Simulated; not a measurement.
IrRu, 2 atoms in the cell. It takes space group R-3m (No. 166, trigonal). Conventional cell: a = 2.696 Å, b = 2.696 Å, c = 13.277 Å, α = 90.00°, β = 90.00°, γ = 120.00°. Ir (site symmetry -3m) has 6 Ir at 2.70 Å and 6 Ru at 2.71 Å as nearest neighbours. Ru (site symmetry -3m) is surrounded by 6 Ru at 2.70 Å and 6 Ir at 2.71 Å. The cell comes from a database or a generator and needn't be the stable form of this composition.

| Quantity | Value |
| --- | --- |
| Program | unnamed code |
| Task | relaxation of cell and atoms |
| Functional | PBEsol |
| Potentials or basis | built-in PAW |
| Cutoff | 420 eV (not typed: the program's choice for these potentials) |
| k mesh | 11 × 11 × 11 |
| Occupations | fermi-dirac, width 0.05 eV |
| Spin | no spin polarisation |
| Target pressure | 20 GPa |
| Target pressure (GPa) | 20 |

Potentials or basis: built-in PAW.

Command:

```console
$ dft run input.yaml --threads 2 --pin off --max-ram 5632MiB --backend cpu --events-out ev --progress --plain --runs-dir out
```

Hardware: 2 threads of Intel(R) Xeon(R) Platinum 8375C CPU @ 2.90GHz (Ice Lake), on a shared host.

How long does it take, and how much memory?

It took 18 s on 2 threads of Intel(R) Xeon(R) Platinum 8375C CPU @ 2.90GHz (Ice Lake), with other jobs on the host, peak memory 0.46 GiB. Counts: scf iterations 50, plane waves 525, k points 146, bands 21, ion steps 8.
